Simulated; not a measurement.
# GeAsH+ (quartet): correlated methods under varied settings, part 2 of 2

Gaussian basis; the settings change from run to run. Earlier steps stand in the parts before.

### Step 6. CCSD on ROHF/cc-pVDZ

in.yaml reads:

```yaml
crystal:
  periodic: [false, false, false]
  atoms:
    - {symbol: Ge, position_ang: [0.000000, 0.016167, 1.256970]}
    - {symbol: As, position_ang: [0.000000, -0.035655, -1.199925]}
    - {symbol: H, position_ang: [0.000000, 1.485199, -1.394932]}
basis:
  gaussian: {orbitals: cc-pVDZ}
total_charge: 1
magnetization: {spin_polarized: false, initial_magnetization: 3}
correlation: {method: ccsd, electrons: outside_noble_gas}
output: {forces: true}
```

Started as:

```
$ dft run in.yaml --threads 1 --pin off --events-out ev --progress --plain --max-ram 2393MiB
```

The log of the run:

```text
Functional definition: HF
  name "HF"
  cite "Fock, Z. Phys. 61, 126 (1930) doi:10.1007/BF01340294"
  parent pbe
  exchange = exact_x
  correlation = 0
702 factors; integrals over basis functions are off by at most 1.3e-3 eV
mean field evaluation 1: about -117274.0575 eV, gradient 7.6e0 eV
mean field evaluation 2: about -117274.0604 eV, gradient 7.6e0 eV
mean field evaluation 4: about -117274.6468 eV, gradient 1.4e0 eV
mean field evaluation 8: about -117274.6650 eV, gradient 1.1e-2 eV
mean field evaluation 16: about -117274.6593 eV, gradient 2.3e-1 eV
mean field evaluation 32: about -117274.0407 eV, gradient 4.9e0 eV
mean field evaluation 64: about -117274.3599 eV, gradient 2.9e-5 eV
mean field evaluation 96: about -117271.8036 eV, gradient 7.3e-2 eV
mean field evaluation 128: about -117271.2585 eV, gradient 1.9e-3 eV
mean field evaluation 160: about -117271.3232 eV, gradient 8.5e-3 eV
mean field evaluation 192: about -117274.3599 eV, gradient 2.8e-4 eV
mean field evaluation 224: about -117271.3232 eV, gradient 6.6e-4 eV
mean field evaluation 256: about -117270.7453 eV, gradient 5.7e0 eV
mean field evaluation 288: about -117270.9076 eV, gradient 1.1e0 eV
mean field evaluation 320: about -117271.4151 eV, gradient 2.1e-2 eV
mean field evaluation 352: about -117271.3231 eV, gradient 4.8e-2 eV
mean field -117274.66504825 eV, -4309.7644489002 hartree, gradient 1.4e-6 eV, S^2 3.750000; 13 other end points of the search recorded, 0 dependent functions left out
mean field evaluation 384: about -117274.6775 eV, gradient 2.8e0 eV
determinant -117274.66504825 eV, -4309.7644489002 hartree, with singles and doubles -117279.08511586 eV, -4309.9268833887 hartree
determinant -117274.35989929 eV, -4309.7532348829 hartree, with singles and doubles -117278.72961107 eV, -4309.9138188288 hartree
determinant -117271.80370617 eV, -4309.6592965182 hartree, with singles and doubles -117276.34353528 eV, -4309.8261321609 hartree
determinant -117271.41518977 eV, -4309.6450188038 hartree, with singles and doubles -117276.05472179 eV, -4309.8155184608 hartree
determinant -117271.32317376 eV, -4309.6416372779 hartree, with singles and doubles -117275.85976803 eV, -4309.8083540423 hartree
determinant -117271.25845198 eV, -4309.6392587962 hartree, with singles and doubles -117275.80762418 eV, -4309.8064377912 hartree
determinant -117274.66504825 eV, -4309.7644489002 hartree, with singles and doubles -117279.08493501 eV, -4309.9268767426 hartree
determinant -117274.35989929 eV, -4309.7532348829 hartree, with singles and doubles -117278.72943253 eV, -4309.9138122676 hartree
28 core orbitals not correlated: weight in the atoms' cores, before any rotation towards them, 1.000 or more for the frozen orbitals, at most 0.000 for the correlated occupied ones
reference -117274.66504825 eV, -4309.7644489002 hartree; 6, 3 occupied and 25, 28 virtual orbitals, 702 factors
second order -3.43582038 eV of doubles, -0.12055928 eV of singles
cycle   1  -4.41988874 eV  change   -2.0e-6 eV  update   1.8e-6
cycle   2  -4.41988925 eV  change   -5.1e-7 eV  update   1.2e-6
cycle   3  -4.41988896 eV  change    2.9e-7 eV  update   4.6e-7
cycle   4  -4.41988831 eV  change    6.5e-7 eV  update   2.3e-7
cycle   5  -4.41988830 eV  change    9.5e-9 eV  update   8.3e-8
the calculation of the forces begins
Total energy: -117279.08493655 eV, -4309.9268767993 hartree
Atom 0 at     0.000000     0.016167     1.256970 Å, force    -0.000000    -0.070519     1.144883 eV/Å
Atom 1 at     0.000000    -0.035655    -1.199925 Å, force    -0.000000     0.097412    -0.995400 eV/Å
Atom 2 at     0.000000     1.485199    -1.394932 Å, force     0.000000    -0.026894    -0.149484 eV/Å
Dipole moment:     0.000000     0.093303     0.108323 e Å
```

Wall time 29 s (1 thread of Arm Neoverse N1, shared host).

From the report: correlation -4.4199 eV; T1 0.027; largest double amplitude 0.06.

### Step 7. NEVPT2(9,8)/6-31G

in.yaml reads:

```yaml
crystal:
  periodic: [false, false, false]
  atoms:
    - {symbol: Ge, position_ang: [0.000000, 0.016167, 1.256970]}
    - {symbol: As, position_ang: [0.000000, -0.035655, -1.199925]}
    - {symbol: H, position_ang: [0.000000, 1.485199, -1.394932]}
basis:
  gaussian: {orbitals: 6-31G}
total_charge: 1
magnetization: {spin_polarized: false, initial_magnetization: 3}
correlation: {method: sc_nevpt2, electrons: outside_noble_gas, active_space: {window: {electrons: 9, orbitals: 8}, states: [{multiplicity: 4, weights: [0.5, 0.5, 0.5, 1]}, {multiplicity: 6, weights: [1]}]}}
```

Same command.

The log of the run:

```text
Functional definition: HF
  name "HF"
  cite "Fock, Z. Phys. 61, 126 (1930) doi:10.1007/BF01340294"
  parent pbe
  exchange = exact_x
  correlation = 0
924 factors; integrals over basis functions are off by at most 1.1e-7 eV
mean field evaluation 1: about -117256.9330 eV, gradient 7.6e0 eV
mean field evaluation 2: about -117256.9769 eV, gradient 7.6e0 eV
mean field evaluation 4: about -117257.5009 eV, gradient 1.5e0 eV
mean field evaluation 8: about -117257.5198 eV, gradient 2.3e-1 eV
mean field evaluation 16: about -117256.8726 eV, gradient 5.0e0 eV
mean field evaluation 32: about -117257.5257 eV, gradient 3.9e-2 eV
mean field evaluation 64: about -117257.2481 eV, gradient 5.7e-1 eV
mean field -117257.52567818 eV, -4309.1345886675 hartree, gradient 2.8e-6 eV, S^2 3.750000; 8 other end points of the search recorded, 0 dependent functions left out
reference -117257.52567818 eV, -4309.1345886675 hartree; 34, 31 occupied and 26, 29 virtual orbitals, 924 factors
state -117258.49034416 eV, -4309.1700394886 hartree
state -117258.14661658 eV, -4309.1574077328 hartree
state -117256.05500624 eV, -4309.0805424708 hartree
state -117255.93939465 eV, -4309.0762938230 hartree
state -117258.49034416 eV, -4309.1700394886 hartree; corrected -117259.56118296 eV, -4309.2093920887 hartree
state -117258.14661658 eV, -4309.1574077328 hartree; corrected -117259.20037267 eV, -4309.1961325549 hartree
state -117256.05500624 eV, -4309.0805424708 hartree; corrected -117256.97085092 eV, -4309.1141991418 hartree
state -117255.93939465 eV, -4309.0762938230 hartree; corrected -117256.88551221 eV, -4309.1110630019 hartree
state -117254.96855417 eV, -4309.0406160935 hartree
state -117254.96855417 eV, -4309.0406160935 hartree; corrected -117255.78977123 eV, -4309.0707952639 hartree
1 active orbitals were swapped for others, from the solution at -117256.23156467 eV, -4309.0870308732 hartree to that at -117256.36658689 eV, -4309.0919928482 hartree; typed "places" are swapped only where nearly empty or full, and so, without "given_window_search", are "orbital_numbers", "shells" and a window whose orbitals a file names under [Active]
Total energy: -117257.29756763 eV, -4309.1262057596 hartree
```

It took 91 s on 1 thread of Arm Neoverse N1, shared host.

From the report: 792 determinants; active occupations (of the averaged states) 1.99, 1.95, 1.45, 1.13, 0.93, 0.86, 0.66, 0.04.

### Step 8. The runs in one table

Where basis and cores are those of an earlier UCCSDT(Q)/cc-pVDZ run (-117279.2727 eV), and the state is the same kind, the miss against it is given.

| level | correlated | functions | energy (eV) | from UCCSDT(Q) (meV) | time |
| --- | --- | --- | --- | --- | --- |
| NEVPT2(5,5)/cc-pVDZ | outside noble gas | 59 | -117278.2846 | 988.1 | 15 s |
| MRCISD+Q(5,5)/cc-pVDZ (excited root 2 of an average) | outside noble gas | 59 | -117276.1748 |  | 19 s |
| BCCD on UHF/cc-pVDZ | outside noble gas | 59 | -117279.0941 | 178.6 | 27 s |
| MRCISD+Q(relaxed)(5,4)/cc-pVDZ (mean of several states) | outside noble gas | 59 | -117277.8684 |  | 24 s |
| CCSD on ROHF/cc-pVDZ | outside noble gas | 59 | -117279.0849 | 187.8 | 29 s |
| NEVPT2(9,8)/6-31G (mean of several states) | outside noble gas | 60 | -117257.2976 |  | 91 s |

### Step 9. What came out

This closing draws on all 2 parts.

| quantity | value |
| --- | --- |
| runs | 6 |
| quickest | NEVPT2(5,5)/cc-pVDZ, 15 s |
| slowest | NEVPT2(9,8)/6-31G (mean of several states), 91 s |

In words: Total energies in different bases, with other cores or another treatment of relativity can't be set against each other. NEVPT2(9,8)/6-31G (mean of several states) took 6 times as long as NEVPT2(5,5)/cc-pVDZ; the jobs differ in more than the method. Among the correlated runs with a miss given, it spans +179 to +988 meV.
